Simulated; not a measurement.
# Ba2GdTaO6 (I4/m): melt, quench and glass, part 3 of 4

What does a liquid and a glass of the formula of Ba2GdTaO6 (I4/m) look like? Random packing, a short run at 3300 K, a quench and a relaxation.

DFT PBE, scalar-relativistic, plane waves, PAW. The steps go on from the part before.

## (15) More of the same log: the quenched cell relaxed, volume free

Output, continued:

```text
SCF iter   7: F=—  HF=-34582.057751 eV  |F-HF|=—  |Δ(HF+E_count)|=   4.05e-6  Δρ=2.56e-5 (↑2.56e-5 ↓2.52e-5)  dr2=7.69e-6  dr2_m=1.26e-7  M=7.000 μB ∫|m|=7.053 μB  β_m=0.80  ethr=5.90e-8  ⟨swp⟩=2.0  Hψ=171  notcnv=0
SCF iter   8: F=—  HF=-34582.057756 eV  |F-HF|=—  |Δ(HF+E_count)|=   4.59e-6  Δρ=2.75e-5 (↑2.75e-5 ↓2.67e-5)  dr2=4.88e-6  dr2_m=1.08e-8  M=7.000 μB ∫|m|=7.053 μB  β_m=0.66  ethr=8.83e-9  ⟨swp⟩=2.0  Hψ=179  notcnv=0
SCF iter   9: F=-34582.057755 eV  HF=-34582.057755 eV  |F-HF|=1.85e-7  |Δ(HF+E_count)|=   2.93e-7  Δρ=4.00e-6 (↑3.79e-6 ↓4.00e-6)  dr2=1.39e-7  dr2_m=1.93e-9  M=7.000 μB ∫|m|=7.053 μB  ethr=1.15e-9  ⟨swp⟩=5.5  Hψ=534  notcnv=0
SCF 3 converged in 9 iterations: F = -34582.057755 eV  dr2 = 1.39e-7
relax step   3: F+E_penalty+E_count = -34582.05775547 eV  Δ(F+E_penalty+E_count) = -1.333e-1 eV  max|allowed force component| = 5.620e-1 eV/Å  Δτ_max = 0.1110 Å  P = +0.296 GPa  Ω = 184.737 Å³  energy of the carried Pulay correction = +1.352e-2 eV  fix = [alpha, beta, gamma, b/a, c/a]  reactions: b/a -1.525, c/a +0.897 GPa; alpha -0.231, beta +0.623, gamma -0.173 GPa/rad  (9 SCF iters, dr2 threshold 1.00e-6 eV, accepted)
[... from here on, the SCF cycles and remarks between the steps are left out ...]
relax step   4: F+E_penalty+E_count = -34582.16744210 eV  Δ(F+E_penalty+E_count) = -1.097e-1 eV  max|allowed force component| = 3.934e-1 eV/Å  Δτ_max = 0.1774 Å  P = +0.561 GPa  Ω = 184.826 Å³  energy of the carried Pulay correction = +1.332e-2 eV  fix = [alpha, beta, gamma, b/a, c/a]  reactions: b/a -1.109, c/a +0.257 GPa; alpha +0.017, beta +0.782, gamma +0.155 GPa/rad  (9 SCF iters, dr2 threshold 1.00e-6 eV, accepted)
relax step   5: F+E_penalty+E_count = -34582.25945102 eV  Δ(F+E_penalty+E_count) = -9.201e-2 eV  max|allowed force component| = 6.734e-1 eV/Å  Δτ_max = 0.1952 Å  P = -0.162 GPa  Ω = 186.266 Å³  energy of the carried Pulay correction = +1.006e-2 eV  fix = [alpha, beta, gamma, b/a, c/a]  reactions: b/a -0.637, c/a -0.389 GPa; alpha -0.029, beta +1.134, gamma +0.362 GPa/rad  (9 SCF iters, dr2 threshold 1.00e-6 eV, accepted)
relax step   6: F+E_penalty+E_count = -34582.36499347 eV  Δ(F+E_penalty+E_count) = -1.055e-1 eV  max|allowed force component| = 3.106e-1 eV/Å  Δτ_max = 0.2000 Å  P = +0.225 GPa  Ω = 187.089 Å³  energy of the carried Pulay correction = +8.213e-3 eV  fix = [alpha, beta, gamma, b/a, c/a]  reactions: b/a -0.018, c/a -0.845 GPa; alpha -0.313, beta +1.390, gamma +0.211 GPa/rad  (9 SCF iters, dr2 threshold 1.00e-6 eV, accepted)
relax step   7: F+E_penalty+E_count = -34582.43095458 eV  Δ(F+E_penalty+E_count) = -6.596e-2 eV  max|allowed force component| = 1.704e-1 eV/Å  Δτ_max = 0.2000 Å  P = +0.171 GPa  Ω = 187.967 Å³  energy of the carried Pulay correction = +6.248e-3 eV  fix = [alpha, beta, gamma, b/a, c/a]  reactions: b/a +0.344, c/a -0.874 GPa; alpha -0.700, beta +1.388, gamma -0.257 GPa/rad  (9 SCF iters, dr2 threshold 1.00e-6 eV, accepted)
relax step   8: F+E_penalty+E_count = -34582.40366621 eV  Δ(F+E_penalty+E_count) = +2.729e-2 eV  max|allowed force component| = 8.271e-1 eV/Å  Δτ_max = 0.1871 Å  P = -0.465 GPa  Ω = 189.318 Å³  energy of the carried Pulay correction = +3.243e-3 eV  fix = [alpha, beta, gamma, b/a, c/a]  (9 SCF iters, dr2 threshold 1.00e-6 eV, rejected (line search))
relax step   9: F+E_penalty+E_count = -34582.44529079 eV  Δ(F+E_penalty+E_count) = -1.434e-2 eV  max|allowed force component| = 6.215e-2 eV/Å  Δτ_max = 0.0935 Å  P = -0.016 GPa  Ω = 188.669 Å³  energy of the carried Pulay correction = +4.685e-3 eV  fix = [alpha, beta, gamma, b/a, c/a]  reactions: b/a +0.430, c/a -0.942 GPa; alpha -0.929, beta +1.318, gamma -0.174 GPa/rad  (11 SCF iters, accepted)
relax step  10: F+E_penalty+E_count = -34582.45288290 eV  Δ(F+E_penalty+E_count) = -7.592e-3 eV  max|allowed force component| = 5.753e-2 eV/Å  Δτ_max = 0.1000 Å  P = +0.206 GPa  Ω = 188.014 Å³  energy of the carried Pulay correction = +6.143e-3 eV  fix = [alpha, beta, gamma, b/a, c/a]  reactions: b/a +0.519, c/a -1.054 GPa; alpha -1.169, beta +1.251, gamma -0.126 GPa/rad  (9 SCF iters, dr2 threshold 2.41e-7 eV, accepted)
relax step  11: F+E_penalty+E_count = -34582.44875546 eV  Δ(F+E_penalty+E_count) = +4.127e-3 eV  max|allowed force component| = 1.988e-1 eV/Å  Δτ_max = 0.0262 Å  P = -0.030 GPa  Ω = 188.767 Å³  energy of the carried Pulay correction = +4.467e-3 eV  fix = [alpha, beta, gamma, b/a, c/a]  (9 SCF iters, dr2 threshold 2.07e-7 eV, rejected (line search))
relax step  12: F+E_penalty+E_count = -34582.45205724 eV  Δ(F+E_penalty+E_count) = +8.257e-4 eV  max|allowed force component| = 4.602e-2 eV/Å  Δτ_max = 0.0127 Å  P = -0.035 GPa  Ω = 188.763 Å³  energy of the carried Pulay correction = +4.476e-3 eV  fix = [alpha, beta, gamma, b/a, c/a]  reactions: b/a +0.512, c/a -1.034 GPa; alpha -1.224, beta +1.272, gamma -0.079 GPa/rad  (10 SCF iters, accepted)
Initial wavefunctions: pseudopotential atomic-orbital guess (no wavefunctions were taken with the density)
iter 1 solved again at ethr=2.38e-6 eV; its pass at ethr=3.10e-3 eV (dr2=2.07e-3 eV) is discarded
SCF iter   1: F=—  HF=-34582.452070 eV  |F-HF|=—  |Δ(HF+E_count)|=         —  Δρ=1.73e-6 (↑1.73e-6 ↓8.40e-7)  dr2=6.43e-9  dr2_m=1.36e-9  M=7.000 μB ∫|m|=7.050 μB  β_m=0.30  ethr=2.38e-6  ⟨swp⟩=3.0  Hψ=884  notcnv=0
eigensolver tolerance schedule: the retry pair's looser diagonalisation over-reported the residual by 321591.33 of it (diagonalisation noise at an unbounded share of the residual, at the tolerance the schedule requests for it); recorded, not acted on — ethr = c·dr2/N_el stays at c = 1.0e-1
preconditioner: auto → Resta (q_TF=auto, 2.398 Å⁻¹)  ε∞=4.8  [insulator: Δε(μ)=2.949 eV  Ē_g=11.879 eV  σ=0.050 eV  W_gap=1.00  n_scr=32 (ndim 8)  ℏωp=23.1 eV  f_vac=0.092  D(μ)=0.00/eV (n_scr^D=0)  ε∞_Penn≈4.8]
spin=Collinear: Resta preconditioning applied to the charge; magnetization (m = ρ↑ − ρ↓) channel mixes plain (no charge-response kernel on spin).
SCF iter   2: F=—  HF=-34582.452058 eV  |F-HF|=—  |Δ(HF+E_count)|=   1.18e-5  Δρ=6.68e-7 (↑6.68e-7 ↓4.15e-7)  dr2=2.14e-9  dr2_m=9.48e-11  M=7.000 μB ∫|m|=7.050 μB  β_m=0.28  ethr=4.14e-12  ⟨swp⟩=7.0  Hψ=733  notcnv=0
SCF iter   3: F=-34582.452058 eV  HF=-34582.452058 eV  |F-HF|=7.86e-10  |Δ(HF+E_count)|=  1.31e-10  Δρ=4.28e-7 (↑4.28e-7 ↓2.52e-7)  dr2=9.46e-10  dr2_m=5.95e-11  M=7.000 μB ∫|m|=7.050 μB  ethr=2.46e-12  ⟨swp⟩=2.0  Hψ=311  notcnv=0
SCF 13 converged in 3 iterations: F = -34582.452058 eV  dr2 = 9.46e-10
relax step  13: F+E_penalty+E_count = -34582.45205777 eV  Δ(F+E_penalty+E_count) = -5.302e-7 eV  max|allowed force component| = 4.602e-2 eV/Å  Δτ_max = 0.0000 Å  P = -0.070 GPa  Ω = 188.763 Å³  fix = [alpha, beta, gamma, b/a, c/a]  reactions: b/a +0.516, c/a -1.042 GPa; alpha -1.223, beta +1.271, gamma -0.082 GPa/rad  stress off target by 6.96e-2 GPa on what of the cell is left free  SCF on the basis re-selected at this cell (its energy is not comparable with the rows above)  (3 SCF iters)
basis re-selected at this cell: Δ(F+E_penalty+E_count) = -5.302e-7 eV, ΔP = -0.035 GPa vs the last step (what re-selecting the basis moved, of the pressure what is left beyond the Pulay correction that the steps carried, after the strain that the cell walked since its last selection, with what the two solves' SCF thresholds leave and, on support functions, any second-order correction that the steps lacked; it is no measure of the basis error at this ecutwfc). This SCF's stress stands 6.96e-2 GPa from its target on what of the cell is left free (relax.cell.stress_tol is 3.00e-1 GPa) and its largest allowed force component is 4.60e-2 eV/Å (relax.f_tol is 5.00e-2 eV/Å): within both
SCF converged after 3 iterations
Magnetization: 7.0000 μB (47.0000 up, 40.0000 down)
Absolute magnetization: 7.0515 μB (∫|ρ↑−ρ↓|, with the PAW one-centre terms)
Spin contamination: 0.0088 ħ² per cell (⟨S²⟩ above its minimum at these occupations)
Per-site moments (μB) at R_I (Å): [(0.000464896770205646, 1.0736479215912986), (0.00044307684066141156, 1.0774812245747871), (6.677140777418022, 0.8618610064637272), (0.0019699422504838517, 0.808270883991577), (7.434735758650462e-5, 0.8618610064637272), (0.002980780744585657, 0.8252836212860984), (0.0006294855233436114, 0.7605487728837806), (0.0030920815724522844, 0.8251925274923803), (0.003528463061121091, 0.8152922161592562), (0.00025631203008057607, 0.7605487728837806)]
Free energy (F): -34582.452058 eV
Harris-Foulkes:  -34582.452058 eV  (|F-HF|=7.86e-10)
Internal energy: -34582.452058 eV  (E = F + TS)
E sigma→0 (E₀):  -34582.452058 eV
Fermi energy:    8.906225 eV
--- Per-component energies (eV) ---
  E_band       = -385.588212
  E_kinetic    = 2159.550483
  E_local      = -7016.970616  (includes V_loc(G=0)·N_el)
  E_nonlocal   = 706.623092
  E_hartree    = 2783.178813
  E_xc         = -1234.958042
  E_vxc        = -1298.430775  (∫ρ·V_xc dr)
  E_paw        = -26246.367760  (= ΣΔE_a)
  E_vpaw       = -502.732771  (= ΣTr[D̂ρ^β])
  E_aug_tail   = 0.014809  (compensation charges beyond the density's cutoff)
  E_ewald      = -5733.522837
  E_smearing   = -0.000000  (= −TS)
  E_closure    = -0.000000  (closes the sum)
  Σ components = -34582.452058   (vs F -34582.452058, Δ=0.00e0)
--- Forces (eV/Å), atoms counted from 1 ---
  atom   1  Ba    -0.01032033    -0.01408885     0.00143978
  atom   2  Ba     0.01615189     0.00951739     0.00109402
  atom   3  Gd    -0.01226303     0.01256681    -0.00766639
  atom   4  O     -0.01894327     0.01685105     0.00013811
  atom   5  O      0.00026491     0.00032549     0.00151186
  atom   6  O     -0.00248091     0.00073305     0.00287708
  atom   7  O     -0.01174187     0.00181718    -0.01485861
  atom   8  O      0.00206935     0.01235381    -0.00424630
  atom   9  O     -0.00875107     0.00507073    -0.00150277
  atom  10  Ta     0.04601819    -0.04514973     0.02122206
  max |Σ_I F_I| component: 8.84e-6 eV/Å
--- Stress (GPa, compression-positive) ---
        0.455981       0.082458      -1.270969
        0.082458       0.446612       1.223222
       -1.270969       1.223222      -1.111519
  P = ⅓ Tr σ = -0.0696 GPa (-0.696 kbar)
--- Band table (eV) ---
  k-point 0 ↑: bands = ["-59.6485", "-35.1376", "-26.3664", "-26.2773", "-26.2578", "-17.8900", "-17.7563", "-13.0888", "-12.9133", "-12.8284", "-9.3527", "-8.7733", "-8.5849", "-8.4891", "-8.2838", "-7.3246", "-3.2257", "-3.2063", "-3.0408", "-2.9613", "-2.9103", "-2.6618", "3.7240", "3.9777", "4.0112", "4.1996", "4.2403", "4.5143", "5.0216", "5.1255", "5.1827", "5.2703", "5.3373", "5.3571", "5.3886", "5.4258", "5.4365", "5.4876", "5.7474", "6.4160", "6.4496", "6.6901", "6.8481", "6.8740", "7.0182", "7.1366", "7.4211", "10.7590", "11.3169", "11.3793", "12.3391", "12.5314", "12.6030", "12.8677", "12.8799", "13.9503", "14.4394", "14.8250"]
  k-point 0 ↓: bands = ["-59.6482", "-32.1063", "-26.3669", "-26.2771", "-26.2562", "-17.8892", "-17.7558", "-11.2860", "-11.0966", "-10.9135", "-9.2675", "-8.7598", "-8.5756", "-8.2546", "-7.9271", "-6.9844", "-3.2225", "-3.2048", "-3.0331", "-2.9564", "-2.9063", "-2.6540", "3.8497", "4.0462", "4.0740", "4.2734", "4.3390", "4.5435", "5.0413", "5.2041", "5.3581", "5.6677", "6.3814", "6.4490", "6.5025", "6.6962", "6.7682", "6.8574", "6.9479", "7.4320", "10.3805", "10.5522", "10.6219", "10.6981", "10.7288", "10.7794", "10.8203", "11.1047", "11.5860", "11.5909", "12.4522", "12.6613", "12.7095", "12.9865", "13.0145", "14.2181", "14.5487", "15.0796"]
--- Relaxed structure (12 steps of the walk, 10 accepted, 1 SCFs on fresh bases) ---
  F+E_penalty+E_count = -34582.45205777 eV   max|allowed force component| = 4.602e-2 eV/Å   (the final SCF, on the basis selected at the relaxed cell)
  cell:  # Å, volume = 188.7626 Å³
    - [5.736389621908908, 2.210015043070871e-113, -9.704634478462447e-112]
    - [2.210015043070871e-113, 5.736389621908908, 1.1188823013259746e-112]
    - [-9.704634478462447e-112, 1.1188823013259746e-112, 5.736389621908908]
  atoms:
    - { symbol: Ba, position: [0.6670530336826457, 0.19049082138440457, 0.4022314221054358] }
    - { symbol: Ba, position: [0.15205974443016776, 0.6760309644602186, 0.40288384566081764] }
    - { symbol: Gd, position: [0.6747929044495998, 0.668016208413071, 0.8427301122054612] }
    - { symbol: O, position: [0.40193220877154584, 0.9418062740167202, 0.6792158488024899] }
    - { symbol: O, position: [0.7535272811172873, 0.5899759234479066, 0.18967887991790555] }
    - { symbol: O, position: [0.40745020847507346, 0.406146166119358, 0.7054998893068605] }
    - { symbol: O, position: [0.2086923491350431, 0.13973434188577838, 0.13156548430141132] }
    - { symbol: O, position: [0.9379824168360221, 0.9349393918447537, 0.710264135102023] }
    - { symbol: O, position: [0.949190305762704, 0.39330946732411165, 0.697605711307887] }
    - { symbol: Ta, position: [0.1798053151399114, 0.1645083261036769, 0.8124125444897076] }
--- Löwdin populations: 10 sites ---
  site symbol       q [e]    m [muB]
     0     Ba      8.1464    -0.0005
     1     Ba      8.1461    -0.0005
     2     Gd     17.1190     6.9511
     3      O      6.8976     0.0063
     4      O      6.9889     0.0155
     5      O      6.8740     0.0086
     6      O      6.8925    -0.0001
     7      O      6.8698     0.0088
     8      O      6.8943     0.0069
     9     Ta     11.3665    -0.0010
  spilling = 0.009250 (of n_electrons = 87.000000)
--- Occupation matrices: 1 shell (Löwdin-built; ε = 2.00e-2, provisional) ---
  Gd2 f_4F: site group C1 (1)
  Gd2 f_4F up     Tr n = 6.9912  λ = 0.996 0.999 0.999 0.999 0.999 1.000 1.000  [7× z3 0.14 A(1.00)]
  Gd2 f_4F dn     Tr n = 0.1551  λ = 0.002 0.011 0.020 0.021 0.023 0.035 0.043  [7× z3 0.14 A(1.00)]
  Tr n, λ and their labels are of the run-group-symmetrised matrices; stabiliser: 1 of 2 elements of G0×{1,Θ} (closed), max defect 8.4e-16 at τ = 4.2e-3
```

Run time: 11 s. Hardware: 8 threads of Arm Neoverse V2, shared host; peak memory 0.46 GiB.

Relaxation path:

```csv
step,energy from step 1 (eV/cell),largest force component (eV/Å),pressure (GPa),volume (Å³)
1,0.0000,1.2424,-3.40,190.79
2,-0.5222,1.1008,-0.46,184.20
3,-0.6555,0.5620,0.30,184.74
4,-0.7652,0.3934,0.56,184.83
5,-0.8572,0.6734,-0.16,186.27
6,-0.9627,0.3106,0.23,187.09
7,-1.0287,0.1704,0.17,187.97
8x,-1.0014,0.8271,-0.46,189.32
9,-1.0430,0.0622,-0.02,188.67
10,-1.0506,0.0575,0.21,188.01
11x,-1.0465,0.1988,-0.03,188.77
12,-1.0498,0.0460,-0.03,188.76
13,-1.0498,0.0460,-0.07,188.76
```

Step 1 is the start. Step 13 repeats the geometry before on a plane-wave basis chosen anew for that cell, so the energy can jump there without any move; the table keeps such jumps. 2 steps were tried and not accepted (marked x).

| input's cell | before | after | change |
| --- | --- | --- | --- |
| a (Å) | 5.757 | 5.736 | -0.4 % |
| b (Å) | 5.757 | 5.736 | -0.4 % |
| c (Å) | 5.757 | 5.736 | -0.4 % |
| volume (Å³/atom) | 19.08 | 18.88 | -1.1 % |

The atom that moved most is O8, by 1.06 Å, apart from the change of the cell.

(Part 3 of 4 ends here.)
